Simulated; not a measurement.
# Sr3Tl2Ir: what a guessed cell relaxes into, part 3 of 3

Where does this trial cell of Sr3Tl2Ir go when cell and atoms are let free?

DFT PBE, scalar-relativistic, plane waves, PAW. Earlier steps stand in the parts before.

### 5 Relaxation on the finer mesh

The end of the coarse run is made exact in the group found at a tolerance of 0.06 Å and reduced to its primitive cell.

input.yaml reads:

```yaml
crystal:
  lattice:
    - [3.8615434408, 2.229463145, 4.0415449731]
    - [-3.8615434408, 2.229463145, 4.0415449731]
    - [0.0, -4.45892629, 4.0415449731]
  atoms:
    - { symbol: Sr, position: [0.0, 0.5, 0.5] }
    - { symbol: Sr, position: [0.5, 0.5, 0.0] }
    - { symbol: Sr, position: [0.5, 0.0, 0.5] }
    - { symbol: Tl, position: [0.1177419212, 0.1177419212, 0.1177419212] }
    - { symbol: Tl, position: [0.8822580788, 0.8822580788, 0.8822580788] }
    - { symbol: Ir, position: [0.5, 0.5, 0.5] }
basis:
  ecutwfc: 420
kpoints:
  mp_grid: { grid: [6, 6, 6] }
hamiltonian:
  xc: pbe
scf:
  occupations: { method: gaussian, width: 0.1 }
output:
  forces: true
  stress: true
  eigenvalues: true
relax:
  adjacent_minimum: "off"
  f_tol: 0.01
  max_steps: 80
  cell: { stress_tol: 0.05 }
```

Command:

```console
$ dft run input.yaml --threads 1 --pin off --max-ram 2560MiB --backend cpu --events-out ev --progress --plain --runs-dir out
```

Output:

```text
Warning: RAYON_NUM_THREADS=1 ignored (pool sized by the plan → 1); use --threads N
Engine: dft, x86_64-unknown-linux-gnu
Pseudopotentials: kind: paw
Pseudopotential: Sr, paw, valence charge 10, recommended cutoff 420 eV (normal), Sr.paw
Pseudopotential: Tl, paw, valence charge 13, recommended cutoff 420 eV (normal), Tl.paw
Pseudopotential: Ir, paw, valence charge 17, recommended cutoff 420 eV (normal), Ir.paw
Functional definition: PBE
  parameter kappa = 0.804
  parameter beta = 0.06672455060314922
  exchange = pbe_x(kappa = kappa, mu = beta*pi^2/3)
  correlation = pbe_c(beta = beta)
Crystal: 6 atoms, lattice volume = 208.766 Å³
Basis set: ecut = 420 eV, 4033 PW (Γ), exchange–correlation on 90×90×90 points (8 copies of the dense FFT grid, shifted against one another)
Bands: 44, of which v1, the nominal top of the filled ones, is band 37 counted from 1 (36 counted from 0)
Symmetry: 12 space group operations
Space group: R-3m (ITA 166), of the structure as read, at distance tolerance 5.9e-5 Å
k-points: 32 of 216
Non-local potential: Sr, projectors of the file, l = 0: 3, l = 1: 2, l = 2: 2
Non-local potential: Tl, projectors of the file, l = 0: 2, l = 1: 2, l = 2: 2, l = 3: 1
Non-local potential: Ir, projectors of the file, l = 0: 3, l = 1: 2, l = 2: 2, l = 3: 1
PAW form: soft (Blöchl's): semilocal exchange-correlation on the pseudo side does not see the compensation charge
PAW one-centre angular grid: Sr, 110 points (default); XC on 64 Gauss nodes
PAW one-centre angular grid: Tl, 590 points (default); XC on 64 Gauss nodes
PAW one-centre angular grid: Ir, 590 points (default); XC on 64 Gauss nodes
Initial density: superposition of atomic densities (neutral atoms: chi_scale 0, normalization atom), corrected by the library's trained network
Initial wavefunctions: pseudopotential atomic-orbital guess
Functional: x = pbe(κ = 0.804, μ = 0.2195149727645171), c = pbe(β = 0.06672455060314922)
SCF iter   1: F=—  HF=-45457.035872 eV  |F-HF|=—  |Δ(HF+E_count)|=         —  Δρ=3.08e-3  dr2=7.43e-2  ethr=1.77e-3  ⟨swp⟩=10.7  Hψ=6894  notcnv=0
preconditioner: auto → Kerker (q_TF=auto, 2.290 Å⁻¹)  [metal: Δε(μ)=0.013 eV  Ē_g=11.827 eV  σ=0.100 eV  W_gap=0.07  n_scr=50 (ndim 8)  ℏωp=19.7 eV  f_vac=0.000  D(μ)=3.78/eV (n_scr^D=20)]
SCF iter   2: F=—  HF=-45457.037376 eV  |F-HF|=—  |Δ(HF+E_count)|=   1.50e-3  Δρ=1.44e-3  dr2=1.92e-2  ethr=1.02e-4  ⟨swp⟩=1.7  Hψ=1738  notcnv=0  defer=1
SCF iter   3: F=—  HF=-45457.035400 eV  |F-HF|=—  |Δ(HF+E_count)|=   1.98e-3  Δρ=5.29e-4  dr2=3.08e-3  ethr=2.64e-5  ⟨swp⟩=1.9  Hψ=1418  notcnv=0  defer=1
SCF iter   4: F=—  HF=-45457.034974 eV  |F-HF|=—  |Δ(HF+E_count)|=   4.27e-4  Δρ=1.37e-4  dr2=6.30e-5  ethr=4.22e-6  ⟨swp⟩=2.0  Hψ=1607  notcnv=0  defer=1
SCF iter   5: F=—  HF=-45457.034820 eV  |F-HF|=—  |Δ(HF+E_count)|=   1.54e-4  Δρ=5.09e-5  dr2=6.61e-6  ethr=8.63e-8  ⟨swp⟩=2.0  Hψ=2305  notcnv=0  defer=1
SCF iter   6: F=—  HF=-45457.034820 eV  |F-HF|=—  |Δ(HF+E_count)|=   1.38e-7  Δρ=1.29e-5  dr2=5.10e-7  ethr=9.05e-9  ⟨swp⟩=2.0  Hψ=2001  notcnv=0  defer=1
SCF iter   7: F=-45457.034820 eV  HF=-45457.034820 eV  |F-HF|=8.24e-9  |Δ(HF+E_count)|=   1.62e-7  Δρ=6.38e-6  dr2=6.81e-8  ethr=1.37e-10  ⟨swp⟩=11.9  Hψ=7136  notcnv=0
SCF 1 converged in 7 iterations: F = -45457.034820 eV  dr2 = 6.81e-8
relax step   1: F+E_penalty+E_count = -45457.03481990 eV  Δ(F+E_penalty+E_count) = +0.000e0 eV  max|allowed force component| = 7.243e-2 eV/Å  Δτ_max = 0.0000 Å  P = +0.040 GPa  Ω = 208.766 Å³  (7 SCF iters, dr2 threshold 1.00e-7 eV, accepted)
Crystal: 6 atoms, lattice volume = 208.916 Å³
Basis set: ecut = 420 eV, 4045 PW (Γ), exchange–correlation on 90×90×90 points (8 copies of the dense FFT grid, shifted against one another)
Initial density: handed on by an earlier stage of this run
Initial wavefunctions: those handed on with the density
iter 1 solved again at ethr=7.65e-8 eV; its pass at ethr=3.10e-3 eV (dr2=5.59e-5 eV) is discarded
SCF iter   1: F=—  HF=-45457.035347 eV  |F-HF|=—  |Δ(HF+E_count)|=         —  Δρ=1.97e-4  dr2=4.52e-5  ethr=7.65e-8  ⟨swp⟩=3.0  Hψ=6941  notcnv=0
preconditioner: auto → Kerker (q_TF=auto, 2.290 Å⁻¹)  [metal: Δε(μ)=0.044 eV  Ē_g=11.825 eV  σ=0.100 eV  W_gap=0.23  n_scr=50 (ndim 8)  ℏωp=19.7 eV  f_vac=0.000  D(μ)=4.06/eV (n_scr^D=20)]
SCF iter   2: F=—  HF=-45457.035342 eV  |F-HF|=—  |Δ(HF+E_count)|=   5.27e-6  Δρ=1.08e-4  dr2=1.55e-5  ethr=6.19e-8  ⟨swp⟩=1.0  Hψ=1408  notcnv=0
SCF iter   3: F=—  HF=-45457.035340 eV  |F-HF|=—  |Δ(HF+E_count)|=   1.43e-6  Δρ=1.42e-5  dr2=8.23e-7  ethr=2.12e-8  ⟨swp⟩=2.0  Hψ=2023  notcnv=0
iter 4 did not close the SCF: its close was put off for the readings that it lacked (scf_convergence_deferred on its scf_iter line)
SCF iter   4: F=-45457.035340 eV  HF=-45457.035340 eV  |F-HF|=3.32e-8  |Δ(HF+E_count)|=   1.14e-7  Δρ=6.05e-6  dr2=1.78e-7  ethr=1.13e-9  ⟨swp⟩=2.1  Hψ=1676  notcnv=0
iter 5 did not close the SCF: its close was put off for the readings that it lacked (scf_convergence_deferred on its scf_iter line)
SCF iter   5: F=-45457.035340 eV  HF=-45457.035340 eV  |F-HF|=1.68e-9  |Δ(HF+E_count)|=   1.29e-8  Δρ=1.77e-6  dr2=8.45e-9  ethr=2.43e-10  ⟨swp⟩=2.6  Hψ=2281  notcnv=0
SCF iter   6: F=-45457.035340 eV  HF=-45457.035340 eV  |F-HF|=1.24e-9  |Δ(HF+E_count)|=  3.13e-10  Δρ=7.63e-7  dr2=2.48e-9  ethr=1.16e-11  ⟨swp⟩=1.6  Hψ=4230  notcnv=0
SCF 2 converged in 6 iterations: F = -45457.035340 eV  dr2 = 2.48e-9
relax step   2: F+E_penalty+E_count = -45457.03534031 eV  Δ(F+E_penalty+E_count) = -5.204e-4 eV  max|allowed force component| = 4.002e-4 eV/Å  Δτ_max = 0.0067 Å  P = -0.006 GPa  Ω = 208.916 Å³  energy of the carried Pulay correction = -1.726e-5 eV  (6 SCF iters, dr2 threshold 3.28e-7 eV, accepted)
Initial wavefunctions: pseudopotential atomic-orbital guess (no wavefunctions were taken with the density)
iter 1 solved again at ethr=1.24e-6 eV; its pass at ethr=3.10e-3 eV (dr2=9.06e-4 eV) is discarded
SCF iter   1: F=—  HF=-45457.035535 eV  |F-HF|=—  |Δ(HF+E_count)|=         —  Δρ=1.36e-5  dr2=3.96e-8  ethr=1.24e-6  ⟨swp⟩=3.1  Hψ=10580  notcnv=0
eigensolver tolerance schedule: the retry pair's looser diagonalisation over-reported the residual by 22857.63 of it (diagonalisation noise at an unbounded share of the residual, at the tolerance the schedule requests for it); recorded, not acted on — ethr = c·dr2/N_el stays at c = 1.0e-1
SCF iter   2: F=—  HF=-45457.035357 eV  |F-HF|=—  |Δ(HF+E_count)|=   1.78e-4  Δρ=6.79e-6  dr2=7.95e-9  ethr=5.43e-11  ⟨swp⟩=4.0  Hψ=4621  notcnv=0
SCF iter   3: F=—  HF=-45457.035358 eV  |F-HF|=—  |Δ(HF+E_count)|=   6.79e-7  Δρ=4.20e-6  dr2=2.80e-9  ethr=1.09e-11  ⟨swp⟩=1.0  Hψ=1408  notcnv=0
SCF iter   4: F=—  HF=-45457.035359 eV  |F-HF|=—  |Δ(HF+E_count)|=   4.21e-7  Δρ=2.31e-7  dr2=1.07e-10  ethr=3.84e-12  ⟨swp⟩=2.0  Hψ=2089  notcnv=0
iter 5 did not close the SCF: its close was put off for the readings that it lacked (scf_convergence_deferred on its scf_iter line)
SCF iter   5: F=-45457.035359 eV  HF=-45457.035359 eV  |F-HF|=4.37e-11  |Δ(HF+E_count)|=  3.71e-10  Δρ=1.16e-7  dr2=3.38e-11  ethr=1.00e-12  ⟨swp⟩=1.0  Hψ=1408  notcnv=0
iter 6 did not close the SCF: its close was put off for the readings that it lacked (scf_convergence_deferred on its scf_iter line)
SCF iter   6: F=-45457.035359 eV  HF=-45457.035359 eV  |F-HF|=7.28e-12  |Δ(HF+E_count)|=  5.82e-11  Δρ=3.47e-8  dr2=2.89e-12  ethr=1.00e-12  ⟨swp⟩=1.0  Hψ=1408  notcnv=0
iter 7 did not close the SCF: its close was put off for the readings that it lacked (scf_convergence_deferred on its scf_iter line)
SCF iter   7: F=-45457.035359 eV  HF=-45457.035359 eV  |F-HF|=7.28e-12  |Δ(HF+E_count)|=  1.46e-11  Δρ=1.47e-8  dr2=4.31e-13  ethr=1.00e-12  ⟨swp⟩=1.0  Hψ=1408  notcnv=0
iter 8 did not close the SCF: its close was put off for the readings that it lacked (scf_convergence_deferred on its scf_iter line)
SCF iter   8: F=-45457.035359 eV  HF=-45457.035359 eV  |F-HF|=7.28e-12  |Δ(HF+E_count)|=  7.28e-12  Δρ=6.29e-9  dr2=5.34e-14  ethr=1.00e-12  ⟨swp⟩=1.0  Hψ=1408  notcnv=0
SCF iter   9: F=-45457.035359 eV  HF=-45457.035359 eV  |F-HF|=2.18e-11  |Δ(HF+E_count)|=  7.28e-12  Δρ=2.33e-9  dr2=6.62e-15  ethr=1.00e-12  ⟨swp⟩=2.7  Hψ=3440  notcnv=0
SCF 3 converged in 9 iterations: F = -45457.035359 eV  dr2 = 6.62e-15
relax step   3: F+E_penalty+E_count = -45457.03535851 eV  Δ(F+E_penalty+E_count) = -1.819e-5 eV  max|allowed force component| = 3.936e-4 eV/Å  Δτ_max = 0.0000 Å  P = -0.006 GPa  Ω = 208.916 Å³  stress off target by 1.64e-2 GPa  SCF on the basis re-selected at this cell (its energy is not comparable with the rows above)  (9 SCF iters)
basis re-selected at this cell: Δ(F+E_penalty+E_count) = -1.819e-5 eV, ΔP = -0.000 GPa vs the last step (what re-selecting the basis moved, of the pressure what is left beyond the Pulay correction that the steps carried, after the strain that the cell walked since its last selection, with what the two solves' SCF thresholds leave and, on support functions, any second-order correction that the steps lacked; it is no measure of the basis error at this ecutwfc). This SCF's stress stands 1.64e-2 GPa from its target on what of the cell is left free (relax.cell.stress_tol is 5.00e-2 GPa) and its largest allowed force component is 3.94e-4 eV/Å (relax.f_tol is 1.00e-2 eV/Å): within both
SCF converged after 9 iterations
Free energy (F): -45457.035359 eV
Harris-Foulkes:  -45457.035359 eV  (|F-HF|=2.18e-11)
Internal energy: -45457.015083 eV  (E = F + TS)
E sigma→0 (E₀):  -45457.025221 eV
Entropy (-TS):   -0.020276 eV (-3.379 meV/atom)
Fermi energy:    8.001163 eV
--- Per-component energies (eV) ---
  E_band       = -668.842907
  E_kinetic    = 2026.812165
  E_local      = -6589.221777  (includes V_loc(G=0)·N_el)
  E_nonlocal   = 1316.213234
  E_hartree    = 2273.543810
  E_xc         = -1246.196332
  E_vxc        = -1066.445733  (∫ρ·V_xc dr)
  E_paw        = -37638.119884  (= ΣΔE_a)
  E_vpaw       = -903.288548  (= ΣTr[D̂ρ^β])
  E_aug_tail   = 0.000131  (compensation charges beyond the density's cutoff)
  E_ewald      = -5600.046430
  E_smearing   = -0.020276  (= −TS)
  E_closure    = 0.000000  (closes the sum)
  Σ components = -45457.035359   (vs F -45457.035359, Δ=0.00e0)
--- Forces (eV/Å), atoms counted from 1 ---
  atom   1  Sr    -0.00000000     0.00000000     0.00000000
  atom   2  Sr     0.00000000     0.00000000    -0.00000000
  atom   3  Sr     0.00000000     0.00000000    -0.00000000
  atom   4  Tl     0.00000000     0.00000000    -0.00039362
  atom   5  Tl    -0.00000000    -0.00000000     0.00039362
  atom   6  Ir     0.00000000     0.00000000    -0.00000000
  max |Σ_I F_I| component: 5.42e-20 eV/Å
--- Stress (GPa, compression-positive) ---
       -0.016406       0.000000       0.000000
        0.000000      -0.016406       0.000000
        0.000000       0.000000       0.015192
  P = ⅓ Tr σ = -0.0059 GPa (-0.059 kbar)
--- Band table (eV; the first three rows and the last of 32) ---
  k-point 0: bands = ["-82.0560", "-39.0366", "-38.9926", "-38.9926", "-27.1867", "-27.1561", "-27.1561", "-9.4878", "-9.3596", "-9.3596", "-9.2203", "-9.2203", "-9.1875", "-9.1473", "-9.0389", "-9.0389", "-3.8066", "-3.4826", "-3.4826", "-3.3139", "-3.3139", "-3.2355", "-3.2355", "-3.1073", "-3.1073", "-2.9111", "0.6605", "3.5636", "4.8177", "6.4479", "6.5048", "6.5048", "6.6107", "6.6107", "7.4144", "8.0284", "8.0284", "8.4134", "8.4134", "10.6316", "10.9324", "10.9324", "10.9812", "11.5846"]
  k-point 1: bands = ["-82.0560", "-39.0366", "-38.9926", "-38.9926", "-27.1848", "-27.1576", "-27.1561", "-9.4710", "-9.3571", "-9.3476", "-9.2272", "-9.2213", "-9.1959", "-9.1497", "-9.0634", "-9.0430", "-3.8043", "-3.4875", "-3.4843", "-3.3139", "-3.3103", "-3.2393", "-3.2352", "-3.1052", "-3.1026", "-2.9140", "0.7395", "3.3933", "4.9144", "6.4487", "6.5324", "6.5798", "6.6601", "6.7425", "7.4557", "7.6877", "8.0164", "8.5283", "8.9904", "10.5390", "10.5849", "10.6142", "10.9826", "11.3650"]
  k-point 2: bands = ["-82.0560", "-39.0367", "-38.9927", "-38.9926", "-27.1800", "-27.1615", "-27.1561", "-9.4316", "-9.3440", "-9.3150", "-9.2514", "-9.2321", "-9.2128", "-9.1560", "-9.1141", "-9.0506", "-3.7996", "-3.4968", "-3.4877", "-3.3138", "-3.3018", "-3.2482", "-3.2346", "-3.1010", "-3.0936", "-2.9197", "0.9236", "3.0533", "5.0520", "6.4434", "6.5758", "6.7600", "6.7752", "7.0610", "7.5698", "7.5970", "8.0382", "8.7524", "9.4699", "9.9957", "10.1489", "10.4336", "10.7263", "11.4890"]
  k-point 31: bands = ["-82.0560", "-39.0368", "-38.9927", "-38.9927", "-27.1808", "-27.1561", "-27.1561", "-9.5143", "-9.3770", "-9.3770", "-9.2719", "-9.1868", "-9.1868", "-9.1742", "-9.0593", "-9.0593", "-3.8046", "-3.4816", "-3.4816", "-3.3034", "-3.3034", "-3.2512", "-3.2512", "-3.1038", "-3.1038", "-2.9278", "1.3001", "2.8586", "6.1174", "6.7268", "6.7268", "6.7664", "7.1926", "7.4996", "7.4996", "7.8106", "7.8106", "8.0332", "8.0332", "9.0735", "10.4511", "10.4511", "11.2455", "11.3170"]
--- Relaxed structure (2 steps of the walk, 2 accepted, 1 SCFs on fresh bases) ---
  F+E_penalty+E_count = -45457.03535851 eV   max|allowed force component| = 3.936e-4 eV/Å   (the final SCF, on the basis selected at the relaxed cell)
  cell:  # Å, volume = 208.9158 Å³
    - [3.8617305856577255, 2.229571193167299, 4.0440519336452345]
    - [-3.8617305856577255, 2.229571193167299, 4.0440519336452345]
    - [2.4559039754779555e-34, -4.459142386334598, 4.0440519336452345]
  atoms:
    - { symbol: Sr, position: [0.0, 0.49999999999999994, 0.5] }
    - { symbol: Sr, position: [0.5, 0.5, 0.0] }
    - { symbol: Sr, position: [0.49999999999999994, 0.0, 0.5] }
    - { symbol: Tl, position: [0.11829807786987605, 0.11829807786987605, 0.11829807786987605] }
    - { symbol: Tl, position: [0.8817019221301238, 0.8817019221301238, 0.8817019221301238] }
    - { symbol: Ir, position: [0.5, 0.5, 0.5] }
```

It took 26 s on 1 thread of Intel Xeon 6985P-C at 2.30GHz (Granite Rapids), shared host; peak memory 0.65 GiB.

Step by step:

```csv
step,energy from step 1 (eV/cell),largest force component (eV/Å),pressure (GPa),volume (Å³)
1,0.0000,0.0724,0.04,208.77
2,-0.0005,0.0004,-0.01,208.92
3,-0.0005,0.0004,-0.01,208.92
```

Step 1 is the start. Step 3 repeats the geometry before it on a plane-wave basis chosen anew for that cell, so its energy need not be comparable with the rows above.

Lengths and angles in the start's conventional setting:

|  | before | after | change |
| --- | --- | --- | --- |
| a (Å) | 7.723 | 7.723 | 0.0 % |
| b (Å) | 7.723 | 7.723 | 0.0 % |
| c (Å) | 12.125 | 12.132 | +0.1 % |
| volume (Å³/atom) | 34.79 | 34.82 | +0.1 % |
| shortest distance (Å) | 2.855 | 2.870 | +0.5 % |
| space group (0.01 Å) | R-3m | R-3m | same |

Forces and stress were held to the start's 12 operations: a distortion of lower symmetry was not tested.

### 6 Results

This closing draws on all 3 parts. Changes of volume or cell count from the first structure of part 1.

| quantity | value |
| --- | --- |
| symmetry at the end (tolerance 0.05 Å) | space group R-3m (No. 166) |
| conventional cell | a = 7.723 Å, b = 7.723 Å, c = 12.132 Å, α = 90.00°, β = 90.00°, γ = 120.00° |
| volume | 34.82 Å³/atom |
| energy over the elements | -0.12 eV/atom |
| gap on the mesh | none (metal) |

The space group R-3m (No. 166) is kept, and the volume per atom grows by 17.5 % from the first guess. A negative formation energy is needed for stability but isn't enough; other structures and compounds were not set against it here. No finished test with a distortion of lower symmetry is shown, so the end may be a saddle point. The runs treat Ir, Tl without spin-orbit coupling. Other magnetic orders were not searched.
